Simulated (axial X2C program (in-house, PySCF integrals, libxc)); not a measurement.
# All-electron X2C curves of PbO

What are the state, bond length, wavenumber and bond energy of PbO, and what does spin–orbit coupling change?

Method: all-electron X2C, Pb dyall-cv4z, O dyall-av4z; program: an in-house X2C program for linear molecules on PySCF integrals.

All values are calculated.

**Measured values to compare with.**

Huber and Herzberg, Constants of Diatomic Molecules, 1979 reports, for the gas: bond length Re 1.92181 Å; harmonic wavenumber ωe 721 cm⁻¹.

The runs below are set against these values where they give the same quantity.

## (1) The job

task.json reads:

```json
{
 "zs": [
  82,
  8
 ],
 "q": 0,
 "bas": [
  "dyall-cv4z",
  "dyall-av4z"
 ],
 "levels": [
  "PBE0",
  "HF",
  "TPSS",
  "B97-3",
  "LDA"
 ],
 "cc": true,
 "r0": 1.92,
 "thr": -2.0,
 "nmax": 180
}
```

Keys: zs atomic numbers; q charge; bas basis sets; levels methods (HF also brings MP2); cc coupled cluster on or off; r0 starting distance in Å; thr threshold in hartree for freezing inner shells (an s shell follows its p shell); nmax most natural virtual spinors.

Command:

```bash
python so2c.py task.json out
```

Spin-free means the one-electron spin-free X2C Hamiltonian; two-component (2c) means X2C with spin–orbit coupling and atomic mean-field two-electron Coulomb and Gaunt terms. Basis: Pb dyall-cv4z contracted to [14s16p11d7f3g], O dyall-av4z contracted to [8s7p4d3f2g]; Gaussian nuclei, density fitting. Masses: Pb 207.977 u, O 15.995 u.

Notation: σ, π±, δ± give the projection m of an orbital's angular momentum (0, ±1, ±2), α and β its spin, Λ and M_S the sums; ω is the projection of a spinor's total angular momentum and Ω the sum. Logs are in hartree.

The results follow Hamiltonian by Hamiltonian and level by level.

## (2) Search for the lowest determinant

Determinants are compared with PBE0 at 1.920 Å.

Spin-free determinants:

| ΔE (eV) | state | open shells |
| --- | --- | --- |
| 0.00 | M_S = 0, Λ = 0 | closed shell |
| 2.67 | M_S = 1, Λ = 1 | beyond closed shells: σα, π+α |
| 2.68 | M_S = 1, Λ = 2 | beyond closed shells: 2 × π+α, π+β, π-α |
| 2.68 | M_S = 1, Λ = 0 | beyond closed shells: π+α, π+β, 2 × π-α |
| 2.83 | M_S = 0, Λ = 1 | beyond closed shells: σα, π+β |
| 2.83 | M_S = 0, Λ = 2 | beyond closed shells: π+α, 2 × π+β, π-α |
| 6.29 | M_S = 2, Λ = 1 | beyond closed shells: σα, 2 × π+α, π+β, 2 × π-α |

Two-component determinants:

| ΔE (eV) | state | open shells |
| --- | --- | --- |
| 0.00 | Ω = 0 | closed shell |
| 2.26 | Ω = 1 | excess of +ω over −ω: ω = -1/2, ω = 3/2 |
| 2.33 | Ω = 1 | excess of +ω over −ω: 2 × ω = 1/2 |
| 2.41 | Ω = 2 | excess of +ω over −ω: ω = 1/2, ω = 3/2 |
| 3.17 | Ω = 3 | excess of +ω over −ω: 2 × ω = 3/2 |
| 3.23 | Ω = 2 | excess of +ω over −ω: ω = 1/2, ω = 3/2 |
| 3.25 | Ω = 1 | excess of +ω over −ω: ω = -1/2, ω = 3/2 |

## (3) PBE0, spin-free

State followed: M_S = 0, Λ = 0 (closed shell). The scan is laid around 1.907 Å, a first estimate of the minimum, and this SCF restarts from the orbitals of the search.

The SCF at the reference distance of 1.907 Å:

```text
spin-free X2C-1e  PBE0
basis functions 281  fitting functions 1281  grid points 5077
iter        total energy     max residual
   1     -20958.884135887     1.29e+01
   2     -20961.183141144     4.45e-02
   3     -20960.004701098     3.29e-01
   4     -20961.214850622     2.30e-02
   5     -20961.227652389     4.48e-03
   6     -20961.227665049     3.35e-03
   7     -20961.227833651     1.08e-03
   8     -20961.227852036     1.20e-04
   9     -20961.227852327     2.90e-05
  10     -20961.227852343     5.76e-06
  11     -20961.227852344     1.98e-06
converged
one-electron -29039.74931212  Coulomb 8299.91437767  exact exchange -99.30478300  xc functional -304.12287551  nuclear repulsion 182.03474062
```

Along the bond, energies from the lowest point:

| R (Å) | E (eV) | μ (D) | HOMO (eV) | LUMO (eV) | iterations |
| --- | --- | --- | --- | --- | --- |
| 1.659 | 1.4923 | -3.13 | -7.15 | -1.74 | 13 |
| 1.735 | 0.6054 | -3.69 | -7.29 | -1.90 | 13 |
| 1.793 | 0.2321 | -4.08 | -7.35 | -2.02 | 13 |
| 1.850 | 0.0449 | -4.45 | -7.38 | -2.14 | 14 |
| 1.907 | 0.0000 | -4.80 | -7.39 | -2.27 | 11 |
| 1.974 | 0.0819 | -5.18 | -7.27 | -2.41 | 14 |
| 2.041 | 0.2691 | -5.54 | -7.07 | -2.54 | 14 |
| 2.126 | 0.6137 | -5.96 | -6.85 | -2.72 | 14 |
| 2.231 | 1.1307 | -6.44 | -6.62 | -2.91 | 15 |
| 2.384 | 1.9620 | -7.05 | -6.36 | -3.17 | 16 |
| 2.594 | 3.0991 | -7.75 | -6.09 | -3.48 | 17 |
| 2.861 | 4.3841 | -8.48 | -5.88 | -3.80 | 21 |

Dipoles are positive if O is the positive end.

Outer orbitals at the reference distance:

```csv
symmetry,occupied,ε (eV),atomic character
σα,yes,-25.83,"49% Pb d, 40% O s, 3% Pb p"
δ+α,yes,-23.94,100% Pb d
δ-α,yes,-23.94,100% Pb d
π-α,yes,-23.67,98% Pb d
π+α,yes,-23.67,98% Pb d
σα,yes,-22.00,"53% Pb d, 35% O s, 4% Pb s"
σα,yes,-13.18,"58% Pb s, 27% O p, 7% O s"
π+α,yes,-7.49,"78% O p, 15% Pb p, 3% Pb d"
π-α,yes,-7.49,"78% O p, 15% Pb p, 3% Pb d"
σα,yes,-7.39,"59% O p, 25% Pb p, 10% Pb s"
π-α,no,-2.27,"69% Pb p, 15% O p, 7% Pb d"
π+α,no,-2.27,"69% Pb p, 15% O p, 7% Pb d"
σα,no,-0.03,"75% Pb p, 11% Pb d, 6% O p"
σα,no,0.86,"60% Pb s, 20% O s, 9% Pb d"
```

PBE0 fields in the half plane through the axis: z from -2.4 to 4.2 Å across, distance from the axis 0.15 to 2.25 Å upwards; Pb lies at z = 0 and O at z = 1.907 Å; the ELF is damped to zero where the density is low.

log10 density (e/bohr³). Ten even steps from '0' (-5.11 ) to '9' (1.93 ):
```
11122222222222222111000
12223333333333322221100
22233344444333333322110
22334444444444444332211
23344455555545554433211
23344566665555555443221
33445567776556666543321
33445678987666776544321
```

ELF. Ten even steps from '0' (0.00 ) to '9' (0.88 ):
```
00001111100000000000000
00123333211111110000000
01356554322222221100000
14677654332234443210000
26887644332246776421000
47987545553258998742000
58987557675269999863100
69986573437278119974100
```

Re = 1.900 Å, ωe = 789 cm⁻¹, ωexe = 2.74 cm⁻¹, Be = 0.3145 cm⁻¹, De = 4.74 eV, μ = -4.75 D.

## (4) HF, spin-free

The SCF at the reference distance of 1.907 Å:

```text
spin-free X2C-1e  HF
basis functions 281  fitting functions 1281  grid points 5077
iter        total energy     max residual
   1     -20955.019325845     5.16e-01
   2     -20955.062279962     9.16e-03
   3     -20955.062757037     1.14e-02
   4     -20955.064774677     3.11e-03
   5     -20955.065105288     1.40e-03
   6     -20955.065161645     6.64e-04
   7     -20955.065188685     2.41e-04
   8     -20955.065196597     1.12e-04
   9     -20955.065197534     2.59e-05
  10     -20955.065197572     7.99e-06
  11     -20955.065197574     1.09e-06
converged
one-electron -29039.88796716  Coulomb 8300.20995291  exact exchange -397.42192394  xc functional 0.00000000  nuclear repulsion 182.03474062
```

No constants are quoted: the dipole of the solution doesn't run smoothly along the scan, a sign that its character may change, so the fit is set aside.

## (5) TPSS, spin-free

The SCF at the reference distance of 1.907 Å:

```text
spin-free X2C-1e  TPSS
basis functions 281  fitting functions 1281  grid points 5077
iter        total energy     max residual
   1     -20960.788700629     1.71e-01
   2     -20960.787900443     1.66e-02
   3     -20960.701395338     6.61e-02
   4     -20960.780276464     2.94e-02
   5     -20960.792108098     4.03e-03
   6     -20960.792289368     2.19e-03
   7     -20960.792358609     3.49e-04
   8     -20960.792360431     2.63e-05
   9     -20960.792360441     1.16e-06
  10     -20960.792360441     1.15e-06
converged
one-electron -29037.78020053  Coulomb 8297.88572868  exact exchange 0.00000000  xc functional -402.93262921  nuclear repulsion 182.03474062
```

Re = 1.929 Å, ωe = 739 cm⁻¹, ωexe = 2.77 cm⁻¹, Be = 0.305 cm⁻¹, De = 5.27 eV, μ = -4.49 D.

## (6) B97-3, spin-free

Output at 1.907 Å:

```text
spin-free X2C-1e  B97-3
basis functions 281  fitting functions 1281  grid points 5077
iter        total energy     max residual
   1     -20960.974876808     1.18e-01
   2     -20960.974955289     6.53e-03
   3     -20960.965066087     2.70e-02
   4     -20960.975518987     3.32e-03
   5     -20960.975725912     1.47e-04
   6     -20960.975726356     5.16e-05
   7     -20960.975726417     1.22e-05
   8     -20960.975726421     1.41e-06
   9     -20960.975726421     4.44e-07
converged
one-electron -29040.34324987  Coulomb 8300.52532082  exact exchange -106.97124921  xc functional -296.22128878  nuclear repulsion 182.03474062
```

Re = 1.906 Å, ωe = 780 cm⁻¹, ωexe = 2.72 cm⁻¹, Be = 0.3125 cm⁻¹, De = 4.95 eV, μ = -4.91 D.

## (7) LDA, spin-free

Output at 1.907 Å:

```text
spin-free X2C-1e  LDA
basis functions 281  fitting functions 1281  grid points 5077
iter        total energy     max residual
   1     -20948.531127817     1.63e+00
   2     -20948.512625552     5.78e-02
   3     -20947.991230871     1.27e-01
   4     -20948.543495590     2.38e-02
   5     -20948.552436736     5.18e-03
   6     -20948.552705755     3.01e-03
   7     -20948.552807523     1.31e-03
   8     -20948.552830793     1.87e-04
   9     -20948.552831323     3.16e-05
  10     -20948.552831338     2.25e-06
  11     -20948.552831338     4.22e-07
converged
one-electron -29037.78134728  Coulomb 8297.75031315  exact exchange 0.00000000  xc functional -390.55653783  nuclear repulsion 182.03474062
```

Re = 1.908 Å, ωe = 761 cm⁻¹, ωexe = 2.83 cm⁻¹, Be = 0.3119 cm⁻¹, De = 6.68 eV, μ = -4.30 D.

## (8) Correlated methods, spin-free

Correlated methods: 20 electrons correlated (frozen shells, counted by type: Pb 5 s, 4 p, 2 d, 1 f; O 1 s), 402 virtual spinors in MP2.

Output of the correlated part at 1.907 Å:

```text
correlated 20  virtual 402  natural virtual 180  E(MP2) -0.831401854  MP2 remainder -0.029562962
iter   CCSD correlation   residual
   1     -0.692392083   3.65e-01
   2     -0.726441506   3.12e-01
   3     -0.734327943   5.14e-02
   4     -0.736193067   2.44e-02
   5     -0.736172902   9.81e-03
   6     -0.736292407   4.25e-03
   7     -0.736265629   1.66e-03
   8     -0.736234203   7.41e-04
   9     -0.736269918   2.28e-04
  10     -0.736261269   1.03e-04
  11     -0.736261222   2.27e-05
  12     -0.736261503   1.18e-05
  13     -0.736261282   4.68e-06
  14     -0.736261357   1.64e-06
  15     -0.736261345   5.99e-07
(T) -0.039452055  T1 0.0472  D1 0.0984  max T2 0.066
```

T1 in the output is the amplitude norm over the root of the electron number; divide by √2 for the Lee–Taylor value.

Coupled cluster ran at too few distances for a curve.

MP2: No constants are quoted: the dipole of the HF reference doesn't run smoothly along the scan, a sign that its character may change, so the fit is set aside.

## (9) The spin-free curves together

Energy (eV) of the followed determinant, spin-free, from each level's lowest point:

| R (Å) | PBE0 | HF (dipole not smooth) | MP2 (HF's dipole not smooth) | TPSS | B97-3 | LDA |
| --- | --- | --- | --- | --- | --- | --- |
| 1.659 | 1.492 | 1.248 | 1.709 | 1.737 | 1.553 | 1.511 |
| 1.735 | 0.605 | 0.427 | 0.759 | 0.773 | 0.645 | 0.631 |
| 1.793 | 0.232 | 0.117 | 0.336 | 0.343 | 0.257 | 0.254 |
| 1.850 | 0.045 | 0.000 | 0.098 | 0.100 | 0.057 | 0.058 |
| 1.907 | 0.000 | 0.031 | 0.000 | 0.000 | 0.000 | 0.000 |
| 1.974 | 0.082 | 0.207 | 0.020 | 0.020 | 0.069 | 0.062 |
| 2.041 | 0.269 | 0.490 | 0.151 | 0.147 | 0.243 | 0.226 |
| 2.126 | 0.614 | 0.956 | 0.443 | 0.419 | 0.573 | 0.536 |
| 2.231 | 1.131 | 1.608 | 0.984 | 0.851 | 1.073 | 1.007 |
| 2.384 | 1.962 | 2.561 | 2.301 | 1.567 | 1.882 | 1.766 |
| 2.594 | 3.099 | 3.586 | 4.476 | 2.560 | 2.992 | 2.800 |
| 2.861 | 4.384 | 4.415 | 6.325 | 3.681 | 4.249 | 3.955 |

[end of part 1 of 2]

Run times: 15 timed runs behind this (inputs of 2 atoms) took 8.1 to 60 s of wall time each (median 26 s), on 2 threads of Intel Xeon Platinum 8259CL (Skylake/Cascade Lake). The hosts were shared, so the times are rough.
